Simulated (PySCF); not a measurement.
# Diboron dioxide (B₂O₂): electronic excitations at several levels of theory

Aim: compute the electronic excitations of Diboron dioxide (B₂O₂) (`O=BB=O`) at several levels, and see how far they spread and what each costs.

Programs: PySCF 2.14.0, with density-fitted response routines of our own. Each step states its level of theory. These are calculated values for one molecule in the gas phase, unless marked as measured. Atoms are numbered from 0 throughout.

**Measured values to compare with.**

From NIST CCCBDB Release 22 (SRD 101), experimental dipoles, for the gas: dipole moment 0 D.

How close the calculation comes is told below.

### 1 The molecule as given

4 atoms, charge 0, multiplicity 1; geometry from: GFN2-xTB.

Bonds of the start (Å): O0–B1 1.19, B1–B2 1.62, B2–O3 1.19.

### 2 Optimising the geometry at PBE0-D3(BJ)/def2-SVP

Job settings and geometry (Å):

```
{"job": {"xc": "PBE0", "basis": "def2-SVP", "d3": "d3bj", "grid": 1, "kind": "geom"}, "charge": 0, "multiplicity": 1}
O     -1.973180    -0.031070    -0.502720
B     -0.796580    -0.009600    -0.339800
B      0.806770     0.015880    -0.117900
O      1.983460     0.034340     0.043060
```

Command:

```bash
OMP_NUM_THREADS=1 python probes_run.py task.json out
```

This one command runs all jobs of the session in turn.

The program printed:

```text
step   0  E = -199.85271952  max force = 0.021639
step   1  E = -199.85364194  max force = 0.003088
step   2  E = -199.85364746  max force = 0.000183
optimisation converged
```

Run time: 1.9 s. Hardware: 1 thread of Intel Xeon Platinum 8488C, shared host; peak memory 0.26 GiB.

Relaxation path:

```
step  energy from step 0 (eV)  largest force component (eV/Å)
   0                   0.0000                          1.1127
   1                  -0.0251                          0.1588
   2                  -0.0253                          0.0094
```

Distances of close pairs at the start and the end, largest changes first:

```csv
bond,before (Å),after (Å),change (Å)
B1–B2,1.619,1.652,+0.033
B2–O3,1.188,1.199,+0.011
O0–B1,1.188,1.199,+0.011
```

The end geometry stands in the next job.

| at the end point | value |
| --- | --- |
| point group (found at 0.08 Å tolerance) | D∞h |
| rotational constants (GHz, main isotopes) | 3.456, 3.456 |
| dipole moment (D) | 0.00 |

### 3 Excited states and response: HF/def2-SVPD

Job settings and geometry (Å):

```
{"job": {"kind": "uv", "xc": "HF", "basis": "def2-SVPD", "ip": true}, "charge": 0, "multiplicity": 1}
O     -2.000947    -0.034592    -0.503945
B     -0.813153    -0.011797    -0.341120
B      0.823291     0.017481    -0.116995
O      2.011279     0.038458     0.044700
```

Method: TDDFT HF/def2-SVPD, vertical, gas phase, core orbitals frozen in the response.

The program printed:

```text
final grid: 44832 points
cycle   1  E = -198.7840675092  dE =  5.560e-01  |g| = 9.861e-01  |ddm| = 2.786e+00
cycle   2  E = -198.8315213763  dE = -4.745e-02  |g| = 1.017e+00  |ddm| = 1.638e+00
cycle   3  E = -199.0328047021  dE = -2.013e-01  |g| = 5.835e-02  |ddm| = 8.528e-01
cycle   4  E = -199.0344361192  dE = -1.631e-03  |g| = 1.639e-02  |ddm| = 1.800e-01
cycle   5  E = -199.0345710101  dE = -1.349e-04  |g| = 5.076e-03  |ddm| = 5.410e-02
cycle   6  E = -199.0345831675  dE = -1.216e-05  |g| = 1.030e-03  |ddm| = 2.035e-02
cycle   7  E = -199.0345835640  dE = -3.965e-07  |g| = 1.613e-04  |ddm| = 3.713e-03
cycle   8  E = -199.0345835733  dE = -9.234e-09  |g| = 2.323e-05  |ddm| = 4.793e-04
cycle   9  E = -199.0345835736  dE = -2.913e-10  |g| = 5.006e-06  |ddm| = 6.667e-05
converged SCF energy = -199.0345835736

Static polarisability (au): isotropic 26.647, principal 21.010 21.010 37.921

Singlet excitations
state   eV       nm        f      main configurations
  1   7.0055    177.0   0.00000   H-1->L 0.40, H->L+1 0.40
  2   7.3791    168.0   0.00000   H->L 0.25, H-1->L+1 0.25, H->L+1 0.19
  3   7.3791    168.0   0.00000   H->L+1 0.25, H-1->L 0.25, H-1->L+1 0.19
  4   7.3947    167.7   0.00000   H-2->L+1 0.34, H-3->L 0.34
  5   7.8752    157.4   0.00000   H-2->L+1 0.41, H-3->L 0.41
  6   7.8752    157.4   0.00000   H-3->L+1 0.41, H-2->L 0.41
  7   9.8838    125.4   0.00003   H-4->L 0.77
  8   9.8838    125.4   0.00003   H-4->L+1 0.77
  9  10.5276    117.8   0.92295   H->L 0.45, H-1->L+1 0.45
 10  10.6286    116.7   0.00000   H-5->L+1 0.44, H-5->L 0.37, H-4->L+14 0.09

Triplet excitations (Tamm-Dancoff, eV): 5.8709 6.1718 6.6385 6.6385
Vertical ionisation energy (delta-SCF) = 12.4676 eV
```

It took 1.2 s on 1 thread of Intel Xeon Platinum 8488C, shared host; peak memory 0.28 GiB.

Frontier orbitals and where they lie:

```csv
orbital,eV,atoms
HOMO−3,-15.41,"O0 37 %, O3 37 %, B1 13 %"
HOMO−2,-15.41,"O0 37 %, O3 37 %, B1 13 %"
HOMO−1,-14.83,"O3 38 %, O0 38 %, B2 12 %"
HOMO,-14.83,"O3 38 %, O0 38 %, B2 12 %"
LUMO,0.82,"B1 34 %, B2 34 %, O3 16 %"
LUMO+1,0.82,"B2 34 %, B1 34 %, O3 16 %"
LUMO+2,1.20,"B2 48 %, B1 48 %"
```

With each of the 10 states as a Gaussian band of 0.4 eV half-width at 1/e, the curve within the window shown has maxima at 117 nm (ε 37,000) L/(mol cm). Beyond the last state computed it falls off for lack of states. The curve at chosen wavelengths:

(nm, ε (L/mol/cm)): (113, 13679), (116, 34182), (119, 32593), (123, 8631), (126, 1433), (129, 134), (132, 8), (135, 0), (139, 0), (142, 0), (145, 0), (148, 0), (151, 0), (155, 0), (158, 0), (161, 0), (164, 0), (167, 0), (171, 0), (174, 0), (177, 0), (180, 0), (183, 0), (187, 0), (190, 0), (193, 0)

Further results of this job:

| property | computed | measured |
| --- | --- | --- |
| dipole moment (D) | 0.01 | 0.00 |
| polarisability (Å³) | 3.95 | – |
| HOMO–LUMO gap (eV) | 15.65 | – |
| −ε(HOMO) (eV) | 14.83 | – |

Measured: gas; NIST CCCBDB Release 22 (SRD 101), experimental dipoles.

### 4 Excited states and response: LDA/def2-SVPD

Job settings and geometry (Å):

```
{"job": {"kind": "uv", "xc": "LDA", "basis": "def2-SVPD", "ip": true}, "charge": 0, "multiplicity": 1}
O     -2.000947    -0.034592    -0.503945
B     -0.813153    -0.011797    -0.341120
B      0.823291     0.017481    -0.116995
O      2.011279     0.038458     0.044700
```

Method: TDDFT LDA/def2-SVPD, vertical, gas phase, core orbitals frozen in the response.

The program printed:

```text
coarse grid: 4344 points
cycle   1  E = -198.1536692401  dE =  5.335e-01  |g| = 1.152e+00  |ddm| = 3.851e+00
cycle   2  E = -194.6647681282  dE =  3.489e+00  |g| = 3.951e+00  |ddm| = 5.624e+00
cycle   3  E = -198.4254664206  dE = -3.761e+00  |g| = 1.538e-01  |ddm| = 4.766e+00
cycle   4  E = -198.4306118693  dE = -5.145e-03  |g| = 1.049e-01  |ddm| = 5.479e-01
cycle   5  E = -198.4336471791  dE = -3.035e-03  |g| = 2.013e-02  |ddm| = 1.889e-01
cycle   6  E = -198.4337356334  dE = -8.845e-05  |g| = 5.046e-03  |ddm| = 1.583e-02
cycle   7  E = -198.4337407155  dE = -5.082e-06  |g| = 9.749e-04  |ddm| = 3.278e-03
final grid: 44832 points
cycle   8  E = -198.4872784628  dE = -1.726e-05  |g| = 8.148e-03  |ddm| = 7.741e-02
cycle   9  E = -198.4871379243  dE =  1.405e-04  |g| = 2.744e-02  |ddm| = 2.325e-02
cycle  10  E = -198.4872902579  dE = -1.523e-04  |g| = 1.309e-03  |ddm| = 1.925e-02
cycle  11  E = -198.4872906553  dE = -3.975e-07  |g| = 2.209e-04  |ddm| = 1.416e-03
cycle  12  E = -198.4872906564  dE = -1.082e-09  |g| = 2.213e-04  |ddm| = 3.641e-04
cycle  13  E = -198.4872906664  dE = -9.986e-09  |g| = 6.834e-06  |ddm| = 2.002e-04
cycle  14  E = -198.4872906664  dE = -1.438e-11  |g| = 2.814e-06  |ddm| = 1.748e-05
converged SCF energy = -198.4872906664

Static polarisability (au): isotropic 31.201, principal 23.260 23.260 47.083

Singlet excitations
state   eV       nm        f      main configurations
  1   6.1476    201.7   0.00000   H->L 0.49, H-1->L+1 0.49
  2   6.3667    194.7   0.00000   H-1->L+1 0.49, H->L 0.49
  3   6.3667    194.7   0.00000   H->L+1 0.49, H-1->L 0.49
  4   6.6752    185.7   0.00000   H-2->L 0.49, H-3->L+1 0.49
  5   6.9033    179.6   0.00000   H-3->L+1 0.50, H-2->L 0.50
  6   6.9033    179.6   0.00000   H-2->L+1 0.50, H-3->L 0.50
  7   7.4028    167.5   0.00196   H-4->L 0.99
  8   7.4028    167.5   0.00196   H-4->L+1 0.99
  9   7.6414    162.3   0.00000   H-5->L 0.99
 10   7.6414    162.3   0.00000   H-5->L+1 0.99

Triplet excitations (Tamm-Dancoff, eV): 5.5083 5.8528 5.8528 5.9292
Vertical ionisation energy (delta-SCF) = 13.5309 eV
Vertical electron affinity (delta-SCF) = 0.3793 eV
```

Run time: 8.2 s. Hardware: 1 thread of Intel Xeon Platinum 8488C, shared host; peak memory 0.28 GiB.

This run: HOMO -9.79 eV, LUMO -3.64 eV; lowest singlet 6.15 eV.

### 5 Excited states and response: PBE/def2-SVPD

Job settings and geometry (Å):

```
{"job": {"kind": "uv", "xc": "PBE", "basis": "def2-SVPD", "ip": true}, "charge": 0, "multiplicity": 1}
O     -2.000947    -0.034592    -0.503945
B     -0.813153    -0.011797    -0.341120
B      0.823291     0.017481    -0.116995
O      2.011279     0.038458     0.044700
```

Level: TDDFT PBE/def2-SVPD, vertical, gas phase, core orbitals frozen in the response.

The program printed:

```text
coarse grid: 4344 points
cycle   1  E = -199.5258658959  dE =  5.520e-01  |g| = 1.162e+00  |ddm| = 3.665e+00
cycle   2  E = -196.0740940611  dE =  3.452e+00  |g| = 3.926e+00  |ddm| = 5.113e+00
cycle   3  E = -199.8009907534  dE = -3.727e+00  |g| = 1.567e-01  |ddm| = 4.246e+00
cycle   4  E = -199.8070533407  dE = -6.063e-03  |g| = 1.016e-01  |ddm| = 5.738e-01
cycle   5  E = -199.8099384529  dE = -2.885e-03  |g| = 1.892e-02  |ddm| = 1.934e-01
cycle   6  E = -199.8100171850  dE = -7.873e-05  |g| = 4.631e-03  |ddm| = 1.530e-02
cycle   7  E = -199.8100214157  dE = -4.231e-06  |g| = 9.944e-04  |ddm| = 3.051e-03
final grid: 44832 points
cycle   8  E = -199.8673104266  dE =  7.906e-05  |g| = 2.663e-02  |ddm| = 9.652e-02
cycle   9  E = -199.8656858216  dE =  1.625e-03  |g| = 9.257e-02  |ddm| = 7.666e-02
cycle  10  E = -199.8674473986  dE = -1.762e-03  |g| = 2.106e-03  |ddm| = 6.205e-02
cycle  11  E = -199.8674485256  dE = -1.127e-06  |g| = 1.800e-04  |ddm| = 2.422e-03
cycle  12  E = -199.8674485335  dE = -7.934e-09  |g| = 3.636e-05  |ddm| = 5.803e-04
cycle  13  E = -199.8674485336  dE = -8.794e-11  |g| = 3.034e-05  |ddm| = 3.640e-05
converged SCF energy = -199.8674485336

Static polarisability (au): isotropic 31.357, principal 23.358 23.358 47.355

Singlet excitations
state   eV       nm        f      main configurations
  1   6.1306    202.2   0.00000   H->L 0.48, H-1->L+1 0.48
  2   6.2913    197.1   0.00000   H-1->L+1 0.50, H->L 0.50
  3   6.2913    197.1   0.00000   H->L+1 0.50, H-1->L 0.50
  4   6.6572    186.2   0.00000   H-2->L 0.48, H-3->L+1 0.48
  5   6.8184    181.8   0.00000   H-3->L+1 0.50, H-2->L 0.50
  6   6.8184    181.8   0.00000   H-2->L+1 0.50, H-3->L 0.50
  7   7.4361    166.7   0.00179   H-4->L 1.00
  8   7.4361    166.7   0.00179   H-4->L+1 1.00
  9   7.7175    160.7   0.00000   H-5->L 0.99
 10   7.7175    160.7   0.00000   H-5->L+1 0.99

Triplet excitations (Tamm-Dancoff, eV): 5.3567 5.6600 5.6600 5.7546
Vertical ionisation energy (delta-SCF) = 13.1991 eV
Vertical electron affinity (delta-SCF) = 0.2451 eV
```

Wall time 9.8 s (1 thread of Intel Xeon Platinum 8488C, shared host); peak memory 0.33 GiB.

In short: HOMO -9.55 eV, LUMO -3.42 eV; lowest singlet 6.13 eV.

### 6 Excited states and response: B3LYP/def2-SVPD

Job settings and geometry (Å):

```
{"job": {"kind": "uv", "xc": "B3LYP", "basis": "def2-SVPD", "ip": true}, "charge": 0, "multiplicity": 1}
O     -2.000947    -0.034592    -0.503945
B     -0.813153    -0.011797    -0.341120
B      0.823291     0.017481    -0.116995
O      2.011279     0.038458     0.044700
```

Method: TDDFT B3LYP/def2-SVPD, vertical, gas phase, core orbitals frozen in the response.

The program printed:

```text
coarse grid: 4344 points
cycle   1  E = -199.7564881962  dE =  5.736e-01  |g| = 1.177e+00  |ddm| = 3.411e+00
cycle   2  E = -197.4781639177  dE =  2.278e+00  |g| = 3.381e+00  |ddm| = 3.906e+00
cycle   3  E = -200.0536003250  dE = -2.575e+00  |g| = 8.366e-02  |ddm| = 3.024e+00
cycle   4  E = -200.0551627958  dE = -1.562e-03  |g| = 5.142e-02  |ddm| = 3.194e-01
cycle   5  E = -200.0558657082  dE = -7.029e-04  |g| = 1.156e-02  |ddm| = 1.035e-01
cycle   6  E = -200.0558915605  dE = -2.585e-05  |g| = 2.874e-03  |ddm| = 1.077e-02
cycle   7  E = -200.0558932144  dE = -1.654e-06  |g| = 3.101e-04  |ddm| = 2.249e-03
final grid: 44832 points
cycle   8  E = -200.1042006664  dE = -2.043e-05  |g| = 6.422e-03  |ddm| = 6.493e-02
cycle   9  E = -200.1041557939  dE =  4.487e-05  |g| = 1.636e-02  |ddm| = 1.449e-02
cycle  10  E = -200.1042087503  dE = -5.296e-05  |g| = 2.651e-04  |ddm| = 1.110e-02
cycle  11  E = -200.1042087678  dE = -1.757e-08  |g| = 1.510e-04  |ddm| = 8.424e-04
cycle  12  E = -200.1042087713  dE = -3.495e-09  |g| = 9.872e-05  |ddm| = 2.387e-04
cycle  13  E = -200.1042087732  dE = -1.933e-09  |g| = 1.006e-05  |ddm| = 7.640e-05
cycle  14  E = -200.1042087733  dE = -1.944e-11  |g| = 3.155e-07  |ddm| = 1.656e-05
converged SCF energy = -200.1042087733

Static polarisability (au): isotropic 30.080, principal 22.707 22.707 44.826

Singlet excitations
state   eV       nm        f      main configurations
  1   6.4115    193.4   0.00000   H->L 0.49, H-1->L+1 0.49
  2   6.5715    188.7   0.00000   H-1->L+1 0.49, H->L 0.49
  3   6.5716    188.7   0.00000   H->L+1 0.49, H-1->L 0.49
  4   6.9331    178.8   0.00000   H-2->L 0.49, H-3->L+1 0.49
  5   7.1283    173.9   0.00000   H-3->L+1 0.49, H-2->L 0.49
  6   7.1283    173.9   0.00000   H-3->L 0.49, H-2->L+1 0.49
  7   8.1238    152.6   0.00158   H-4->L 0.99
  8   8.1238    152.6   0.00158   H-4->L+1 0.99
  9   8.4760    146.3   0.00000   H-5->L 0.99
 10   8.4760    146.3   0.00000   H-5->L+1 0.99

Triplet excitations (Tamm-Dancoff, eV): 5.5884 5.9359 5.9359 6.0292
Vertical ionisation energy (delta-SCF) = 13.4578 eV
Vertical electron affinity (delta-SCF) = 0.3029 eV
```

Wall time 7.9 s (1 thread of Intel Xeon Platinum 8488C, shared host); peak memory 0.36 GiB.

Key values: HOMO -10.79 eV, LUMO -2.74 eV; lowest singlet 6.41 eV.

### 7 TDDFT and polarisability: PBE0/def2-SVPD

Job settings and geometry (Å):

```
{"job": {"kind": "uv", "xc": "PBE0", "basis": "def2-SVPD", "ip": true}, "charge": 0, "multiplicity": 1}
O     -2.000947    -0.034592    -0.503945
B     -0.813153    -0.011797    -0.341120
B      0.823291     0.017481    -0.116995
O      2.011279     0.038458     0.044700
```

With the program's defaults for keys left out, this is: TDDFT PBE0/def2-SVPD, vertical, gas phase, core orbitals frozen in the response.

The program printed:

```text
coarse grid: 4344 points
cycle   1  E = -199.5516340107  dE =  5.470e-01  |g| = 1.098e+00  |ddm| = 3.353e+00
cycle   2  E = -197.8231610700  dE =  1.728e+00  |g| = 3.014e+00  |ddm| = 3.346e+00
cycle   3  E = -199.8160442949  dE = -1.993e+00  |g| = 6.275e-02  |ddm| = 2.460e+00
cycle   4  E = -199.8168636387  dE = -8.193e-04  |g| = 3.843e-02  |ddm| = 2.474e-01
cycle   5  E = -199.8172360382  dE = -3.724e-04  |g| = 8.761e-03  |ddm| = 7.289e-02
cycle   6  E = -199.8172505416  dE = -1.450e-05  |g| = 1.970e-03  |ddm| = 9.190e-03
cycle   7  E = -199.8172513117  dE = -7.701e-07  |g| = 1.906e-04  |ddm| = 1.773e-03
final grid: 44832 points
cycle   8  E = -199.8603559699  dE =  1.160e-05  |g| = 1.520e-02  |ddm| = 7.293e-02
cycle   9  E = -199.8601369419  dE =  2.190e-04  |g| = 3.642e-02  |ddm| = 3.423e-02
cycle  10  E = -199.8604021961  dE = -2.653e-04  |g| = 2.420e-04  |ddm| = 2.479e-02
cycle  11  E = -199.8604022092  dE = -1.312e-08  |g| = 1.390e-04  |ddm| = 9.250e-04
cycle  12  E = -199.8604022128  dE = -3.608e-09  |g| = 6.463e-05  |ddm| = 2.115e-04
cycle  13  E = -199.8604022136  dE = -8.235e-10  |g| = 7.993e-06  |ddm| = 5.169e-05
converged SCF energy = -199.8604022136

Static polarisability (au): isotropic 29.637, principal 22.437 22.437 44.039

Singlet excitations
state   eV       nm        f      main configurations
  1   6.4901    191.0   0.00000   H->L 0.46, H-1->L+1 0.46
  2   6.6976    185.1   0.00000   H-1->L+1 0.48, H->L 0.48
  3   6.6976    185.1   0.00000   H->L+1 0.48, H-1->L 0.48
  4   7.0123    176.8   0.00000   H-2->L 0.45, H-3->L+1 0.45
  5   7.2587    170.8   0.00000   H-3->L+1 0.47, H-2->L 0.47
  6   7.2587    170.8   0.00000   H-2->L+1 0.47, H-3->L 0.47
  7   8.2619    150.1   0.00114   H-4->L 0.99
  8   8.2619    150.1   0.00114   H-4->L+1 0.99
  9   8.6604    143.2   0.00000   H-5->L 0.98
 10   8.6605    143.2   0.00000   H-5->L+1 0.98

Triplet excitations (Tamm-Dancoff, eV): 5.5789 5.9728 5.9728 5.9826
Vertical ionisation energy (delta-SCF) = 13.4814 eV
Vertical electron affinity (delta-SCF) = 0.3290 eV
```

Wall time 7.2 s (1 thread of Intel Xeon Platinum 8488C, shared host); peak memory 0.36 GiB.

In short: HOMO -11.09 eV, LUMO -2.53 eV; lowest singlet 6.49 eV.

### 8 TDDFT and polarisability: BHandHLYP/def2-SVPD

Job settings and geometry (Å):

```
{"job": {"kind": "uv", "xc": "BHandHLYP", "basis": "def2-SVPD", "ip": true}, "charge": 0, "multiplicity": 1}
O     -2.000947    -0.034592    -0.503945
B     -0.813153    -0.011797    -0.341120
B      0.823291     0.017481    -0.116995
O      2.011279     0.038458     0.044700
```

With the program's defaults for keys left out, this is: TDDFT BHandHLYP/def2-SVPD, vertical, gas phase, core orbitals frozen in the response.

The program printed:

```text
coarse grid: 4344 points
cycle   1  E = -199.6872291522  dE =  5.634e-01  |g| = 1.094e+00  |ddm| = 3.111e+00
cycle   2  E = -198.8852626485  dE =  8.020e-01  |g| = 2.280e+00  |ddm| = 2.589e+00
cycle   3  E = -199.9621543445  dE = -1.077e+00  |g| = 3.689e-02  |ddm| = 1.740e+00
cycle   4  E = -199.9625568073  dE = -4.025e-04  |g| = 1.578e-02  |ddm| = 1.091e-01
cycle   5  E = -199.9626211716  dE = -6.436e-05  |g| = 2.752e-03  |ddm| = 3.399e-02
cycle   6  E = -199.9626231167  dE = -1.945e-06  |g| = 6.542e-04  |ddm| = 9.849e-03
final grid: 44832 points
cycle   7  E = -199.9940960983  dE = -1.103e-05  |g| = 2.718e-03  |ddm| = 4.140e-02
cycle   8  E = -199.9940936301  dE =  2.468e-06  |g| = 4.838e-03  |ddm| = 4.973e-03
cycle   9  E = -199.9940980324  dE = -4.402e-06  |g| = 2.907e-04  |ddm| = 3.304e-03
cycle  10  E = -199.9940980559  dE = -2.356e-08  |g| = 4.393e-05  |ddm| = 7.558e-04
cycle  11  E = -199.9940980564  dE = -4.967e-10  |g| = 9.305e-06  |ddm| = 1.011e-04
converged SCF energy = -199.9940980564

Static polarisability (au): isotropic 28.411, principal 21.811 21.811 41.609

Singlet excitations
state   eV       nm        f      main configurations
  1   6.7143    184.7   0.00000   H->L 0.47, H-1->L+1 0.47
  2   6.9457    178.5   0.00000   H-1->L+1 0.46, H->L 0.46
  3   6.9457    178.5   0.00000   H->L+1 0.46, H-1->L 0.46
  4   7.1952    172.3   0.00000   H-2->L 0.47, H-3->L+1 0.47
  5   7.5022    165.3   0.00000   H-3->L+1 0.44, H-2->L 0.44
  6   7.5022    165.3   0.00000   H-2->L+1 0.44, H-3->L 0.44
  7   8.9279    138.9   0.00061   H-4->L 0.94
  8   8.9279    138.9   0.00061   H-4->L+1 0.94
  9   9.4201    131.6   0.00000   H-5->L 0.86
 10   9.4201    131.6   0.00000   H-5->L+1 0.86

Triplet excitations (Tamm-Dancoff, eV): 5.8189 6.2366 6.2559 6.2559
Vertical ionisation energy (delta-SCF) = 13.5285 eV
Vertical electron affinity (delta-SCF) = 0.2527 eV
```

Run time: 8.1 s. Hardware: 1 thread of Intel Xeon Platinum 8488C, shared host; peak memory 0.36 GiB.

Key values: HOMO -12.50 eV, LUMO -1.57 eV; lowest singlet 6.71 eV.

### 9 Excited states and response: CAM-B3LYP/def2-SVPD

Job settings and geometry (Å):

```
{"job": {"kind": "uv", "xc": "CAM-B3LYP", "basis": "def2-SVPD", "ip": true}, "charge": 0, "multiplicity": 1}
O     -2.000947    -0.034592    -0.503945
B     -0.813153    -0.011797    -0.341120
B      0.823291     0.017481    -0.116995
O      2.011279     0.038458     0.044700
```

Level: TDDFT CAM-B3LYP/def2-SVPD, vertical, gas phase, core orbitals frozen in the response.

The program printed:

```text
coarse grid: 4344 points
cycle   1  E = -199.6546719394  dE =  5.872e-01  |g| = 1.176e+00  |ddm| = 3.161e+00
cycle   2  E = -198.5542158212  dE =  1.100e+00  |g| = 2.635e+00  |ddm| = 2.813e+00
cycle   3  E = -199.9674315460  dE = -1.413e+00  |g| = 5.658e-02  |ddm| = 1.928e+00
cycle   4  E = -199.9680206904  dE = -5.891e-04  |g| = 2.487e-02  |ddm| = 1.382e-01
cycle   5  E = -199.9681603584  dE = -1.397e-04  |g| = 4.767e-03  |ddm| = 4.752e-02
cycle   6  E = -199.9681650795  dE = -4.721e-06  |g| = 9.031e-04  |ddm| = 1.310e-02
final grid: 44832 points
cycle   7  E = -200.0168497903  dE = -1.906e-05  |g| = 5.015e-03  |ddm| = 6.042e-02
cycle   8  E = -200.0168382725  dE =  1.152e-05  |g| = 9.578e-03  |ddm| = 9.192e-03
cycle   9  E = -200.0168552467  dE = -1.697e-05  |g| = 3.135e-04  |ddm| = 6.204e-03
cycle  10  E = -200.0168552713  dE = -2.461e-08  |g| = 8.594e-05  |ddm| = 9.927e-04
cycle  11  E = -200.0168552730  dE = -1.751e-09  |g| = 1.109e-05  |ddm| = 1.709e-04
cycle  12  E = -200.0168552730  dE = -1.421e-12  |g| = 1.379e-05  |ddm| = 3.077e-05
converged SCF energy = -200.0168552730

Static polarisability (au): isotropic 29.458, principal 22.485 22.485 43.404

Singlet excitations
state   eV       nm        f      main configurations
  1   6.6783    185.7   0.00000   H->L 0.48, H-1->L+1 0.48
  2   6.8857    180.1   0.00000   H-1->L+1 0.49, H->L 0.49
  3   6.8857    180.1   0.00000   H->L+1 0.49, H-1->L 0.49
  4   7.2044    172.1   0.00000   H-2->L 0.47, H-3->L+1 0.47
  5   7.4789    165.8   0.00000   H-3->L+1 0.48, H-2->L 0.48
  6   7.4789    165.8   0.00000   H-2->L+1 0.48, H-3->L 0.48
  7   8.5692    144.7   0.00106   H-4->L 0.96
  8   8.5692    144.7   0.00106   H-4->L+1 0.96
  9   8.9910    137.9   0.00000   H-5->L 0.96
 10   8.9910    137.9   0.00000   H-5->L+1 0.96

Triplet excitations (Tamm-Dancoff, eV): 5.8165 6.2004 6.2004 6.2688
Vertical ionisation energy (delta-SCF) = 13.7948 eV
Vertical electron affinity (delta-SCF) = 0.3151 eV
```

Run time: 9.2 s. Hardware: 1 thread of Intel Xeon Platinum 8488C, shared host; peak memory 0.36 GiB.

Key values: HOMO -12.55 eV, LUMO -1.39 eV; lowest singlet 6.68 eV.

(Part 1 of 2 ends here.)
